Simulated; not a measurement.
Molecular dynamics of Zr$_{2}$Ti$_{2}$Se$_{9}$

Input file:

```yaml
accuracy: low
crystal:
  lattice:
    - [7.118396, 0.0, 0.0]
    - [0.0, 6.2, 0.0]
    - [0.0, 0.0, 18.502163]
  atoms:
    - { symbol: Zr, position: [0.88191255, 0.53013731, 0.15619914] }
    - { symbol: Ti, position: [0.0, 0.0, 0.0540477] }
    - { symbol: Se, position: [0.1835842, 0.67, 0.0965305] }
    - { symbol: Se, position: [0.55008019, 0.33230183, 0.17083332] }
    - { symbol: Se, position: [0.06539613, 0.1621995, 0.16829859] }
    - { symbol: Se, position: [0.6835842, 0.83, 0.0965305] }
    - { symbol: Zr, position: [0.57536361, 0.50232668, 0.29902548] }
    - { symbol: Ti, position: [0.72894391, 0.00017677, 0.22664057] }
    - { symbol: Se, position: [0.91773561, 0.67987673, 0.28368206] }
    - { symbol: Se, position: [0.26902639, 0.37440822, 0.35108987] }
    - { symbol: Se, position: [0.75514059, 0.1558654, 0.36087976] }
    - { symbol: Se, position: [0.43083675, 0.88551343, 0.27398775] }
    - { symbol: Se, position: [0.03684499, 0.247942, 0.42889675] }
basis:
  ecutwfc: 420.0
kpoints:
  mp_grid: { grid: [2, 2, 1] }
hamiltonian:
  xc: pbe
scf:
  occupations: { method: fermi_dirac, width: 0.05 }
  lower_state_search: "off"
md:
  timestep: 3
  n_steps: 130
  ensemble: nvt_nose_hoover
  temperature: 900.0
  initial_velocities: maxwell_boltzmann
  seed: 756799
  nose_hoover: { tau: 50.0, chain_length: 5 }
  constraints: [{ sites: [1, 2, 5] }]
```

Run as:

```bash
$ dft run input.yaml --threads 2 --pin off --max-ram 5120MiB --backend cpu --events-out ev --progress --plain --runs-dir out
```

It starts from a partly relaxed structure (largest force component 0.08 eV/Å).

Output, in part (step lines):

```
md step     0: t =     0.00 fs  T =   900.0 K  F+E_penalty+E_count = -62596.94832680 eV  E_kin = 1.163340 eV  conserved = -62595.78498681 eV  (11 SCF iters)
md step     1: t =     3.00 fs  T =   897.8 K  F+E_penalty+E_count = -62596.94551935 eV  E_kin = 1.160541 eV  conserved = -62595.78498102 eV  (9 SCF iters)
md step     2: t =     6.00 fs  T =   887.0 K  F+E_penalty+E_count = -62596.93138526 eV  E_kin = 1.146483 eV  conserved = -62595.78493775 eV  (9 SCF iters)
md step     3: t =     9.00 fs  T =   868.0 K  F+E_penalty+E_count = -62596.90666237 eV  E_kin = 1.121998 eV  conserved = -62595.78485939 eV  (10 SCF iters)
md step     4: t =    12.00 fs  T =   842.1 K  F+E_penalty+E_count = -62596.87263538 eV  E_kin = 1.088528 eV  conserved = -62595.78475072 eV  (10 SCF iters)
md step     5: t =    15.00 fs  T =   810.8 K  F+E_penalty+E_count = -62596.83105479 eV  E_kin = 1.048022 eV  conserved = -62595.78461900 eV  (4 SCF iters)
md step     6: t =    18.00 fs  T =   775.8 K  F+E_penalty+E_count = -62596.78401553 eV  E_kin = 1.002790 eV  conserved = -62595.78447375 eV  (4 SCF iters)
md step     7: t =    21.00 fs  T =   739.1 K  F+E_penalty+E_count = -62596.73380036 eV  E_kin = 0.955329 eV  conserved = -62595.78432677 eV  (3 SCF iters)
[... lines left out ...]
md step   129: t =   387.00 fs  T =   914.8 K  F+E_penalty+E_count = -62596.90409020 eV  E_kin = 1.182409 eV  conserved = -62595.78573042 eV  (5 SCF iters)
md step   130: t =   390.00 fs  T =   829.2 K  F+E_penalty+E_count = -62596.84358026 eV  E_kin = 1.071854 eV  conserved = -62595.78553069 eV  (11 SCF iters)
```

The steps, from the saved trajectory:

```json
{"time (fs)": "0.0", "T (K)": "900", "potential energy less start (eV)": "0.000", "conserved less start (meV/atom)": "0.00"}
{"time (fs)": "12.0", "T (K)": "842", "potential energy less start (eV)": "0.076", "conserved less start (meV/atom)": "0.02"}
{"time (fs)": "24.0", "T (K)": "703", "potential energy less start (eV)": "0.266", "conserved less start (meV/atom)": "0.06"}
{"time (fs)": "36.0", "T (K)": "589", "potential energy less start (eV)": "0.442", "conserved less start (meV/atom)": "0.08"}
{"time (fs)": "48.0", "T (K)": "562", "potential energy less start (eV)": "0.543", "conserved less start (meV/atom)": "0.07"}
{"time (fs)": "60.0", "T (K)": "613", "potential energy less start (eV)": "0.594", "conserved less start (meV/atom)": "0.07"}
{"time (fs)": "72.0", "T (K)": "732", "potential energy less start (eV)": "0.629", "conserved less start (meV/atom)": "0.08"}
{"time (fs)": "84.0", "T (K)": "887", "potential energy less start (eV)": "0.642", "conserved less start (meV/atom)": "0.08"}
{"time (fs)": "96.0", "T (K)": "1005", "potential energy less start (eV)": "0.639", "conserved less start (meV/atom)": "0.07"}
{"time (fs)": "108.0", "T (K)": "1036", "potential energy less start (eV)": "0.662", "conserved less start (meV/atom)": "0.06"}
{"time (fs)": "120.0", "T (K)": "983", "potential energy less start (eV)": "0.751", "conserved less start (meV/atom)": "0.07"}
{"time (fs)": "132.0", "T (K)": "909", "potential energy less start (eV)": "0.848", "conserved less start (meV/atom)": "0.11"}
{"time (fs)": "144.0", "T (K)": "915", "potential energy less start (eV)": "0.840", "conserved less start (meV/atom)": "0.12"}
{"time (fs)": "156.0", "T (K)": "1008", "potential energy less start (eV)": "0.714", "conserved less start (meV/atom)": "0.08"}
{"time (fs)": "168.0", "T (K)": "1095", "potential energy less start (eV)": "0.578", "conserved less start (meV/atom)": "0.06"}
{"time (fs)": "180.0", "T (K)": "1125", "potential energy less start (eV)": "0.476", "conserved less start (meV/atom)": "0.07"}
{"time (fs)": "192.0", "T (K)": "1110", "potential energy less start (eV)": "0.378", "conserved less start (meV/atom)": "0.04"}
{"time (fs)": "204.0", "T (K)": "1007", "potential energy less start (eV)": "0.348", "conserved less start (meV/atom)": "0.02"}
{"time (fs)": "216.0", "T (K)": "818", "potential energy less start (eV)": "0.424", "conserved less start (meV/atom)": "0.04"}
{"time (fs)": "228.0", "T (K)": "648", "potential energy less start (eV)": "0.517", "conserved less start (meV/atom)": "0.07"}
{"time (fs)": "240.0", "T (K)": "573", "potential energy less start (eV)": "0.540", "conserved less start (meV/atom)": "0.07"}
{"time (fs)": "252.0", "T (K)": "592", "potential energy less start (eV)": "0.481", "conserved less start (meV/atom)": "0.05"}
{"time (fs)": "264.0", "T (K)": "654", "potential energy less start (eV)": "0.397", "conserved less start (meV/atom)": "0.03"}
{"time (fs)": "276.0", "T (K)": "720", "potential energy less start (eV)": "0.335", "conserved less start (meV/atom)": "0.03"}
{"time (fs)": "288.0", "T (K)": "783", "potential energy less start (eV)": "0.299", "conserved less start (meV/atom)": "0.00"}
{"time (fs)": "300.0", "T (K)": "794", "potential energy less start (eV)": "0.346", "conserved less start (meV/atom)": "0.02"}
{"time (fs)": "312.0", "T (K)": "808", "potential energy less start (eV)": "0.403", "conserved less start (meV/atom)": "0.10"}
{"time (fs)": "324.0", "T (K)": "974", "potential energy less start (eV)": "0.279", "conserved less start (meV/atom)": "0.07"}
{"time (fs)": "336.0", "T (K)": "1218", "potential energy less start (eV)": "0.062", "conserved less start (meV/atom)": "0.00"}
{"time (fs)": "348.0", "T (K)": "1339", "potential energy less start (eV)": "-0.042", "conserved less start (meV/atom)": "0.03"}
{"time (fs)": "360.0", "T (K)": "1337", "potential energy less start (eV)": "-0.080", "conserved less start (meV/atom)": "0.05"}
{"time (fs)": "372.0", "T (K)": "1248", "potential energy less start (eV)": "-0.113", "conserved less start (meV/atom)": "-0.02"}
{"time (fs)": "384.0", "T (K)": "998", "potential energy less start (eV)": "-0.010", "conserved less start (meV/atom)": "-0.06"}
```

The run went to its last step. The conserved energy stayed within 0.12 meV per atom of its start (net change -0.042 meV per atom), so the integration is sound. A run of 0.39 ps of so small a system gives no equilibrium averages. Limits of this set-up: coarse k mesh, thin slab, slab without dipole correction, low accuracy level.

Mean squared displacements from the first frame to the last: Zr 0.42 Å², Ti 0.51 Å², Se 1.16 Å².

Last frame:

```xyz
13
Lattice="7.1184 0.0000 0.0000 0.0000 6.2000 0.0000 0.0000 0.0000 18.5022" Properties=species:S:1:pos:R:3
Zr 6.319 3.450 3.231
Ti 0.000 0.000 1.000
Se 1.307 4.154 1.786
Se 3.928 2.071 3.000
Se 0.072 1.002 3.337
Se 4.866 5.146 1.786
Zr 3.284 3.295 5.611
Ti 4.298 0.223 4.603
Se 5.859 4.721 5.460
Se 2.068 2.978 7.767
Se 4.862 1.433 6.574
Se 2.202 5.454 4.653
Se 1.115 2.173 5.734
```

Time of the run: 16 min on 2 threads of Arm Neoverse V2, on a shared host, peak memory 1.6 GiB.
